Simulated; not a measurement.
# CH₄BBrO₂: one molecule under many settings, part 2 of 2

Gaussian basis; the settings change from run to run. The steps go on from the part before.

### Step 7. B3LYP5/aug-cc-pVDZ

This run has atoms shaken by 0.15 Å.

Input file in.yaml:

```yaml
crystal:
  periodic: [false, false, false]
  atoms:
    - {symbol: C, position_ang: [0.093255, -0.763544, -1.422331]}
    - {symbol: O, position_ang: [0.580240, -0.724506, -0.028179]}
    - {symbol: B, position_ang: [0.159841, 0.640400, 1.125382]}
    - {symbol: O, position_ang: [0.397097, 0.761621, 2.041154]}
    - {symbol: Br, position_ang: [-1.201240, 2.148710, -0.147898]}
    - {symbol: H, position_ang: [0.360817, 0.056468, -1.699242]}
    - {symbol: H, position_ang: [-1.130913, -0.970076, -1.093021]}
    - {symbol: H, position_ang: [0.495157, -1.850958, -1.295224]}
    - {symbol: H, position_ang: [0.524518, 1.310150, 2.418426]}
basis:
  gaussian: {orbitals: aug-cc-pVDZ}
hamiltonian: {xc: {name: B3LYP5}}
```

Command:

```
$ dft run in.yaml --threads 4 --pin off --events-out ev --progress --plain --max-ram 10444MiB
```

What it wrote (excerpt; [...] marks lines left out):

```text
Functional definition: B3LYP5
  name "B3LYP5"
  cite "Stephens, Devlin, Chabalowski & Frisch, J. Phys. Chem. 98, 11623 (1994) doi:10.1021/j100096a001"
  cite "Becke, Phys. Rev. A 38, 3098 (1988) doi:10.1103/PhysRevA.38.3098"
  cite "Lee, Yang & Parr, Phys. Rev. B 37, 785 (1988) doi:10.1103/PhysRevB.37.785"
  cite "Vosko, Wilk & Nusair, Can. J. Phys. 58, 1200 (1980) doi:10.1139/p80-159"
[...]
1498 factors; their error is unknown
[...]
mean field -75898.97421943 eV, -2789.2358563916 hartree, gradient 2.4e-5 eV, S^2 0.000000; 0 other end points of the search recorded, 0 dependent functions left out
reference -75898.97453224 eV, -2789.2358678870 hartree; 33, 33 occupied and 131, 131 virtual orbitals, 1498 factors
Total energy: -75898.97453224 eV, -2789.2358678870 hartree
```

It took 2.8 s on 4 threads of Arm Neoverse V1, shared host.

### Step 8. revPBE/def2-SVP

This run has charge +1, multiplicity 2, finite nuclei, D3(BJ) with three-body dispersion, the search for lower states set to full.

Input file in.yaml:

```yaml
crystal:
  periodic: [false, false, false]
  atoms:
    - {symbol: C, position_ang: [0.009251, -0.924857, -1.145878]}
    - {symbol: O, position_ang: [0.463839, -0.596181, 0.150923]}
    - {symbol: B, position_ang: [0.110979, 0.503103, 0.827211]}
    - {symbol: O, position_ang: [0.616567, 0.700887, 2.062908]}
    - {symbol: Br, position_ang: [-1.117248, 1.824419, 0.065770]}
    - {symbol: H, position_ang: [0.293931, -0.156061, -1.867481]}
    - {symbol: H, position_ang: [-1.076636, -1.040707, -1.162406]}
    - {symbol: H, position_ang: [0.477475, -1.869211, -1.420369]}
    - {symbol: H, position_ang: [0.310343, 1.512407, 2.472220]}
basis:
  gaussian: {orbitals: def2-SVP, nuclear_model: gaussian}
total_charge: 1
magnetization: {spin_polarized: true, initial_magnetization: 1}
hamiltonian: {xc: {name: revPBE}, dispersion: d3bjatm}
scf: {lower_state_search: full}
output: {forces: true}
```

The command is unchanged.

What it wrote (excerpt; [...] marks lines left out):

```text
Functional definition: revPBE
  name "revPBE"
  cite "Zhang & Yang, Phys. Rev. Lett. 80, 890 (1998) doi:10.1103/PhysRevLett.80.890"
  cite "Perdew, Burke & Ernzerhof, Phys. Rev. Lett. 77, 3865 (1996) doi:10.1103/PhysRevLett.77.3865"
[...]
1175 factors; their error is unknown
[...]
mean field -75891.18183976 eV, -2788.9494917207 hartree, gradient 2.8e-6 eV, S^2 0.752142; 10 other end points of the search recorded, 0 dependent functions left out
[...]
reference -75891.18187949 eV, -2788.9494931806 hartree; 33, 32 occupied and 75, 76 virtual orbitals, 1175 factors
Total energy: -75891.62854712 eV, -2788.9659079131 hartree
Atom 0 at     0.009251    -0.924857    -1.145878 Å, force     0.531665    -0.898919     0.547208 eV/Å
Atom 1 at     0.463839    -0.596181     0.150923 Å, force     0.083201    -1.012002    -0.700928 eV/Å
Atom 2 at     0.110979     0.503103     0.827211 Å, force     0.109093     0.989312     0.780829 eV/Å
Atom 3 at     0.616567     0.700887     2.062908 Å, force    -0.057642    -0.815564    -0.410508 eV/Å
Atom 4 at    -1.117248     1.824419     0.065770 Å, force    -0.356552     0.305955    -0.155671 eV/Å
Atom 5 at     0.293931    -0.156061    -1.867481 Å, force     0.099230     0.885357    -0.606729 eV/Å
Atom 6 at    -1.076636    -1.040707    -1.162406 Å, force    -0.699284     0.029812    -0.031750 eV/Å
Atom 7 at     0.477475    -1.869211    -1.420369 Å, force     0.258519    -0.454310    -0.193826 eV/Å
Atom 8 at     0.310343     1.512407     2.472220 Å, force     0.031770     0.970359     0.771376 eV/Å
Dipole moment:     0.063486    -0.214165    -0.185561 e Å
```

It took 10 s on 4 threads of Arm Neoverse V1, shared host.

Largest force 1.265 eV/Å, ⟨S²⟩ 0.752.

### Step 9. wB97X/aug-cc-pVTZ

Options: atoms shaken by 0.08 Å.

Input file in.yaml:

```yaml
crystal:
  periodic: [false, false, false]
  atoms:
    - {symbol: C, position_ang: [0.027429, -0.783819, -1.154579]}
    - {symbol: O, position_ang: [0.436246, -0.545792, 0.295876]}
    - {symbol: B, position_ang: [0.086025, 0.413523, 0.802151]}
    - {symbol: O, position_ang: [0.596040, 0.646663, 2.113968]}
    - {symbol: Br, position_ang: [-1.117627, 1.861769, -0.106619]}
    - {symbol: H, position_ang: [0.371572, -0.037416, -1.817182]}
    - {symbol: H, position_ang: [-1.051429, -1.041986, -1.130125]}
    - {symbol: H, position_ang: [0.675047, -1.919605, -1.429876]}
    - {symbol: H, position_ang: [0.212028, 1.424501, 2.636655]}
basis:
  gaussian: {orbitals: aug-cc-pVTZ}
hamiltonian: {xc: {name: wB97X}}
output: {forces: true}
```

Launched as before.

What it wrote (excerpt; [...] marks lines left out):

```text
Functional definition: wB97X
  name "wB97X"
  cite "Chai & Head-Gordon, J. Chem. Phys. 128, 084106 (2008) doi:10.1063/1.2834918"
  cite "Becke, J. Chem. Phys. 107, 8554 (1997) doi:10.1063/1.475007"
[...]
  # The coefficients of nought are those of the uniform gas.
[...]
      + exact_x_lr(omega)
[...]
      + integral(e_c_pw_opposite_spin*poly(b97_u_opposite, 1, cos1, cos2, cos3, cos4))
1588 factors; their error is unknown
497 factors; integrals over basis functions are off by at most 2.5e-5 eV
[...]
mean field -75922.83901004 eV, -2790.1128712703 hartree, gradient 2.7e-5 eV, S^2 0.000000; 0 other end points of the search recorded, 0 dependent functions left out
[...]
reference -75922.83896184 eV, -2790.1128694989 hartree; 33, 33 occupied and 302, 302 virtual orbitals, 1588 factors
Total energy: -75922.83896184 eV, -2790.1128694989 hartree
Atom 0 at     0.027429    -0.783819    -1.154579 Å, force     1.917725    -6.088585     1.759094 eV/Å
Atom 1 at     0.436246    -0.545792     0.295876 Å, force     3.607697   -13.094974   -10.618057 eV/Å
Atom 2 at     0.086025     0.413523     0.802151 Å, force    -4.014232    14.409826     9.377737 eV/Å
Atom 3 at     0.596040     0.646663     2.113968 Å, force    -1.834249     2.071923     0.136191 eV/Å
Atom 4 at    -1.117627     1.861769    -0.106619 Å, force     0.668472    -0.766558     0.795227 eV/Å
Atom 5 at     0.371572    -0.037416    -1.817182 Å, force     0.119627     0.965722    -0.312881 eV/Å
Atom 6 at    -1.051429    -1.041986    -1.130125 Å, force     0.830104     0.579882    -0.310892 eV/Å
Atom 7 at     0.675047    -1.919605    -1.429876 Å, force    -2.135339     3.767013     0.749012 eV/Å
Atom 8 at     0.212028     1.424501     2.636655 Å, force     0.840195    -1.844248    -1.575431 eV/Å
Dipole moment:    -0.047550    -0.247512    -0.326699 e Å
```

Run time: 19 s. Hardware: 4 threads of Arm Neoverse V1, shared host; peak memory 1.7 GiB.

Largest force 17.655 eV/Å, dipole 1.98 D.

### Step 10. PBEsol/aug-cc-pVDZ

This run has unrestricted orbitals, atoms shaken by 0.15 Å, density fitting with cc-pVTZ-jkfit, D3(BJ) with three-body dispersion, the search for lower states set to off.

Input file in.yaml:

```yaml
crystal:
  periodic: [false, false, false]
  atoms:
    - {symbol: C, position_ang: [0.042577, -1.050177, -0.934797]}
    - {symbol: O, position_ang: [0.630061, -0.344421, 0.135341]}
    - {symbol: B, position_ang: [-0.334304, 0.573563, 0.993323]}
    - {symbol: O, position_ang: [0.562570, 0.953661, 2.064746]}
    - {symbol: Br, position_ang: [-1.069619, 2.082958, 0.023299]}
    - {symbol: H, position_ang: [0.554709, -0.275587, -1.579850]}
    - {symbol: H, position_ang: [-1.220957, -1.246263, -0.964780]}
    - {symbol: H, position_ang: [0.453627, -1.845048, -1.452527]}
    - {symbol: H, position_ang: [0.302744, 1.459485, 2.352354]}
basis:
  gaussian: {orbitals: aug-cc-pVDZ, fitting: {mean_field: cc-pVTZ-jkfit}}
magnetization: {spin_polarized: true, initial_magnetization: 0}
hamiltonian: {xc: {name: PBEsol}, dispersion: d3bjatm}
scf: {lower_state_search: off}
```

Same command.

What it wrote (excerpt; [...] marks lines left out):

```text
Functional definition: PBEsol
  name "PBEsol"
  cite "Perdew et al., Phys. Rev. Lett. 100, 136406 (2008) doi:10.1103/PhysRevLett.100.136406"
  cite "Perdew, Burke & Ernzerhof, Phys. Rev. Lett. 77, 3865 (1996) doi:10.1103/PhysRevLett.77.3865"
  parent pbesol
[...]
643 factors; integrals over basis functions are off by at most 2.2e-1 eV
[...]
mean field -75827.49236011 eV, -2786.6089465137 hartree, gradient 1.3e-6 eV, S^2 0.000000; 0 other end points of the search recorded, 0 dependent functions left out
reference -75827.49243320 eV, -2786.6089491997 hartree; 33, 33 occupied and 131, 131 virtual orbitals, 643 factors
Total energy: -75827.56201743 eV, -2786.6115063730 hartree
Checks for a lower state left out: stability, starts, cluster_reference, orbital_swaps, neighbouring_geometries, increment
```

Run time: 1.5 s. Hardware: 4 threads of Arm Neoverse V1, shared host.

⟨S²⟩ 0.000.

### Step 11. All runs side by side

| level | charge | multiplicity | geometry | functions | energy (eV) | time |
| --- | --- | --- | --- | --- | --- | --- |
| B3LYP/aug-cc-pVDZ | -1 | 2 | shaken | 164 | -75923.023 | 18 s |
| r2SCAN50/def2-SVP | 0 | 1 | relaxed | 108 | -75904.889 | 2.9 s |
| SVWN5/pcseg-2 | 0 | 1 | shaken | 219 | -75782.608 | 1.5 s |
| rPW86-PBE/cc-pVTZ-DK | 0 | 3 | scaled | 219 | -76832.662 | 64 s |
| RPA/cc-pVTZ | 0 | 1 | relaxed | 219 | -75876.805 | 3.5 s |
| B3LYP5/aug-cc-pVDZ | 0 | 1 | shaken | 164 | -75898.975 | 2.8 s |
| revPBE/def2-SVP | 1 | 2 | relaxed | 108 | -75891.629 | 10 s |
| wB97X/aug-cc-pVTZ | 0 | 1 | shaken | 335 | -75922.839 | 19 s |
| PBEsol/aug-cc-pVDZ | 0 | 1 | shaken | 164 | -75827.562 | 1.5 s |

### Step 12. What came out

What follows sums up all 2 parts.

| quantity | value |
| --- | --- |
| runs | 9 |
| quickest | SVWN5/pcseg-2, 1.5 s |
| slowest | rPW86-PBE/cc-pVTZ-DK, 64 s |
| spread of total energies, same state and geometry | 28.1 eV |

**Reading.** rPW86-PBE/cc-pVTZ-DK took 42 times as long as SVWN5/pcseg-2. The jobs differ in tasks and options as well as level. At the PBE0-D4/def2-TZVP geometry and in the same state, runs without warnings or point charges leave forces up to 0.76 eV/Å (r2SCAN50/def2-SVP), against 17.7 eV/Å where the atoms were moved.
